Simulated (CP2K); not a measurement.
# B3LYP/6-31G(d) (spherical functions) run of BrF (bromine fluoride)

What is the vertical ionisation energy of BrF (bromine fluoride) at B3LYP/6-31G* (spherical functions)? 

The calculation is run with CP2K 2026.2.

7 further runs of the same task are left out: 6 that didn't finish, 1 set aside as unsound or not needed.

**Measured values to compare with.**

NIST CCCBDB quotes, for the gas: dipole moment 1.42 D.

The runs below are set against these values where they give the same quantity.

## 1. Starting point

The species is BrF (2 atoms), meant as a singlet with charge 0. As SMILES, `FBr`. The coordinates come from a PBE0-D4/def2-TZVP relaxation.

Bond lengths: F1–Br2 1.754 Å.

## 2. The energy at B3LYP/6-31G(d) (spherical functions)

mol.inp

```
&FORCE_EVAL
   METHOD Quickstep
   &DFT
      BASIS_SET_FILE_NAME ./6_31gs.basis
      POTENTIAL_FILE_NAME POTENTIAL
      CHARGE 0
      MULTIPLICITY 1
      &QS
         METHOD GAPW
         EPS_DEFAULT 1.0E-10
      &END QS
      # real-space grids
      &MGRID
         CUTOFF 280
         REL_CUTOFF 50
         NGRIDS 4
      &END MGRID
      &POISSON
         PERIODIC NONE
         POISSON_SOLVER MULTIPOLE
      &END POISSON
      &SCF
         SCF_GUESS ATOMIC
         EPS_SCF 1.0E-07
         MAX_SCF 150
         ADDED_MOS 5
         &DIAGONALIZATION
            ALGORITHM STANDARD
         &END DIAGONALIZATION
         &MIXING
            METHOD DIRECT_P_MIXING
            ALPHA 0.4
         &END MIXING
      &END SCF
      # exchange and correlation
      &XC
         &XC_FUNCTIONAL
            &HYB_GGA_XC_B3LYP
            &END HYB_GGA_XC_B3LYP
         &END XC_FUNCTIONAL
         # exact exchange
         &HF
            FRACTION 0.2
            &SCREENING
               EPS_SCHWARZ 1.0E-10
               SCREEN_ON_INITIAL_P F
            &END SCREENING
            &INTERACTION_POTENTIAL
               POTENTIAL_TYPE COULOMB
            &END INTERACTION_POTENTIAL
            &MEMORY
               MAX_MEMORY 1050
            &END MEMORY
         &END HF
      &END XC
      &PRINT
         &MOMENTS
            PERIODIC F
            REFERENCE COM
            MAX_MOMENT 1
         &END MOMENTS
         &MO ON
            ENERGIES T
            OCCUPATION_NUMBERS T
            NDIGITS 6
            &EACH
               QS_SCF 0
            &END EACH
            ADD_LAST NUMERIC
         &END MO
         &LOWDIN ON
         &END LOWDIN
         &HIRSHFELD OFF
         &END HIRSHFELD
         &MO_MOLDEN ON
            NDIGITS 8
         &END MO_MOLDEN
      &END PRINT
   &END DFT
   # structure
   &SUBSYS
      # vacuum box
      &CELL
         ABC [angstrom] 7 7 8.8
         PERIODIC NONE
      &END CELL
      &COORD
         F      3.500000     3.500000     3.523240
         Br     3.500000     3.500000     5.276760
      &END COORD
      &KIND F
         BASIS_SET 6-31Gs
         POTENTIAL ALL
         LEBEDEV_GRID 194
         RADIAL_GRID 100
      &END KIND
      &KIND Br
         BASIS_SET 6-31Gs
         POTENTIAL ALL
         LEBEDEV_GRID 194
         RADIAL_GRID 100
      &END KIND
   &END SUBSYS
&END FORCE_EVAL

&GLOBAL
   PROJECT_NAME mol
   RUN_TYPE ENERGY
   PRINT_LEVEL MEDIUM
&END GLOBAL
```

Command:

```bash
$ OMP_NUM_THREADS=1 cp2k.psmp mol.inp > mol.out
```

Standard output:

```text
CP2K| version string:                                       CP2K version 2026.2
[...]
 GLOBAL| Method name                                                        CP2K
[...]
 GLOBAL| Run type                                                         ENERGY
[...]
 DFT| Spin restricted Kohn-Sham (RKS) calculation                            RKS
 DFT| Multiplicity                                                             1
[...]
 DFT| Charge                                                                   0
[...]
 FUNCTIONAL| HYB_GGA_XC_B3LYP:
[...]
 QS| Method:                                                                GAPW
[...]
 QS| Density cutoff [a.u.]:                                                140.0
[...]
 QS| Relative density cutoff [a.u.]:                                        25.0
[...]
                             - Atoms:                                          2
[...]
                             - Spherical basis functions:                     46
[...]
 Number of electrons:                                                         44
[...]
     1 P_Mix/Diag. 0.40E+00    3.0     0.73675049     -2673.7471133896 -2.67E+03
[...]
    14 DIIS/Diag.  0.62E-07    0.6     0.00000002     -2673.6395161959 -9.09E-13
  *** SCF run converged in    14 steps ***
[...]
  Overlap energy of the core charge distribution:               0.00000011956814
  Self energy of the core charge distribution:               -795.69562953079969
  Core Hamiltonian energy:                                  -2079.46175840824708
  Hartree energy:                                              71.51085130942306
  Exchange-correlation energy:                                -11.33598770692771
  Hartree-Fock Exchange energy:                               -19.91849627254098
[...]
                     Mulliken Population Analysis
 #  Atom  Element  Kind  Atomic population                           Net charge
       1     F        1          9.318162                             -0.318162
       2     Br       2         34.681838                              0.318162
 # Total charge                             44.000000                  0.000000
[...]
  Dipole moment [Debye]
    X=  0.3616037E-09 Y=  0.3615713E-09 Z=  0.1339732E+01  Total=      1.3397319
 ENERGY| Total FORCE_EVAL ( QS ) energy [hartree]          -2673.639516195851684
[...]
```

Run time: 12 s. Hardware: 1 thread of Arm Neoverse V2, shared host; peak memory 0.33 GiB.

## 3. The doublet cation at the same level

molecule.xyz

```xyz
2

F      0.000000     0.000000     0.023210
Br     0.000000     0.000000     1.776730
```

job.inp

```
&FORCE_EVAL
  METHOD QS
  &DFT
    BASIS_SET_FILE_NAME ./6_31gs.basis
    POTENTIAL_FILE_NAME POTENTIAL
    CHARGE 1
    MULTIPLICITY 2
    UKS T
    &QS
      METHOD GAPW
      EPS_DEFAULT 1.0E-10
    &END QS
    ! real-space grids
    &MGRID
      CUTOFF 280
      REL_CUTOFF 50
      NGRIDS 4
    &END MGRID
    &POISSON
      PERIODIC NONE
      POISSON_SOLVER MULTIPOLE
    &END POISSON
    &SCF
      SCF_GUESS ATOMIC
      EPS_SCF 1.0E-07
      MAX_SCF 100
      ADDED_MOS 10
      &DIAGONALIZATION
        ALGORITHM STANDARD
      &END DIAGONALIZATION
      &MIXING
        METHOD DIRECT_P_MIXING
        ALPHA 0.4
      &END MIXING
    &END SCF
    ! exchange and correlation
    &XC
      &XC_FUNCTIONAL
        &HYB_GGA_XC_B3LYP
        &END HYB_GGA_XC_B3LYP
      &END XC_FUNCTIONAL
      ! exact exchange
      &HF
        FRACTION 0.2
        &SCREENING
          EPS_SCHWARZ 1.0E-10
          SCREEN_ON_INITIAL_P F
        &END SCREENING
        &INTERACTION_POTENTIAL
          POTENTIAL_TYPE COULOMB
        &END INTERACTION_POTENTIAL
        &MEMORY
          MAX_MEMORY 1050
        &END MEMORY
      &END HF
    &END XC
    ! extra output
    &PRINT
      &MOMENTS
        PERIODIC F
        REFERENCE COM
        MAX_MOMENT 1
      &END MOMENTS
      &MO ON
        ENERGIES T
        OCCUPATION_NUMBERS T
        NDIGITS 6
        &EACH
          QS_SCF 0
        &END EACH
        ADD_LAST NUMERIC
      &END MO
      &LOWDIN ON
      &END LOWDIN
      &HIRSHFELD OFF
      &END HIRSHFELD
    &END PRINT
  &END DFT
  ! structure
  &SUBSYS
    ! vacuum box
    &CELL
      ABC [angstrom] 7 7 8.8
      PERIODIC NONE
    &END CELL
    &TOPOLOGY
      COORD_FILE_NAME molecule.xyz
      COORD_FILE_FORMAT XYZ
      &CENTER_COORDINATES
      &END CENTER_COORDINATES
    &END TOPOLOGY
    &KIND F
      BASIS_SET 6-31Gs
      POTENTIAL ALL
      LEBEDEV_GRID 194
      RADIAL_GRID 100
    &END KIND
    &KIND Br
      BASIS_SET 6-31Gs
      POTENTIAL ALL
      LEBEDEV_GRID 194
      RADIAL_GRID 100
    &END KIND
  &END SUBSYS
&END FORCE_EVAL

&GLOBAL
  PROJECT job
  RUN_TYPE ENERGY
  PRINT_LEVEL MEDIUM
&END GLOBAL
```

Command:

```bash
$ OMP_NUM_THREADS=1 cp2k.psmp -i job.inp -o job.out
```

Standard output:

```text
CP2K| version string:                                       CP2K version 2026.2
[...]
 GLOBAL| Method name                                                        CP2K
[...]
 GLOBAL| Run type                                                         ENERGY
[...]
 DFT| Spin unrestricted (spin-polarized) Kohn-Sham calculation               UKS
 DFT| Multiplicity                                                             2
[...]
 DFT| Charge                                                                   1
[...]
 FUNCTIONAL| HYB_GGA_XC_B3LYP:
[...]
 QS| Method:                                                                GAPW
[...]
 QS| Density cutoff [a.u.]:                                                140.0
[...]
 QS| Relative density cutoff [a.u.]:                                        25.0
[...]
                             - Atoms:                                          2
[...]
                             - Spherical basis functions:                     46
[...]
 Number of electrons:                                                         22
[...]
     1 P_Mix/Diag. 0.40E+00    3.4     0.48580118     -2637.4414333828 -2.64E+03
[...]
    21 DIIS/Diag.  0.29E-06    1.1     0.00000005     -2673.2109077505 -1.82E-12
  *** SCF run converged in    21 steps ***
[...]
  Overlap energy of the core charge distribution:               0.00000011956814
  Self energy of the core charge distribution:               -795.69562953079969
  Core Hamiltonian energy:                                  -2079.92897667032503
  Hartree energy:                                              72.10040138101009
  Exchange-correlation energy:                                -11.05409426754417
  Hartree-Fock Exchange energy:                               -19.83964206777615
[...]
  Ideal and single determinant S**2 :                    0.750000       0.751872
[...]
                     Mulliken Population Analysis
 #  Atom  Element  Kind  Atomic population (alpha,beta) Net charge  Spin moment
       1     F        1         4.640128     4.453157    -0.093284     0.186971
       2     Br       2        17.359872    16.546843     1.093284     0.813029
 # Total charge and spin       22.000000    21.000000     1.000000     1.000000
[...]
  Dipole moment [Debye]
    X=  0.3340745E-09 Y=  0.3338156E-09 Z=  0.1477534E+01  Total=      1.4775344
 ENERGY| Total FORCE_EVAL ( QS ) energy [hartree]          -2673.210907750480146
[...]
```

Run time: 26 s. Hardware: 1 thread of Arm Neoverse V2, shared host; peak memory 0.39 GiB.

## 4. What came out

Level: B3LYP/6-31G* (spherical functions).

```
                                          quantity           value
                         singlet BrF: total energy  -2673.63952 Eh
                        singlet BrF: dipole moment          1.34 D
                          singlet BrF: HOMO energy        -8.23 eV
                          singlet BrF: LUMO energy        -3.23 eV
                        singlet BrF: HOMO–LUMO gap         5.00 eV
                      doublet cation: total energy  -2673.21091 Eh
doublet cation: HOMO energy (highest over α and β)       -17.15 eV
 doublet cation: LUMO energy (lowest over α and β)       -15.12 eV
                              doublet cation: ⟨S²⟩           0.752
vertical ionisation energy (to the doublet cation)       11.663 eV
```

In words: Removing an electron at fixed nuclei costs 11.66 eV (269 kcal/mol). −ε(HOMO) before ionisation, 8.23 eV, is 3.43 eV below this ionisation energy. At B3LYP/6-31G*: Experiment gives 1.42 D for the dipole moment (NIST CCCBDB), so the computed value is 0.08 D (6 %) too low.
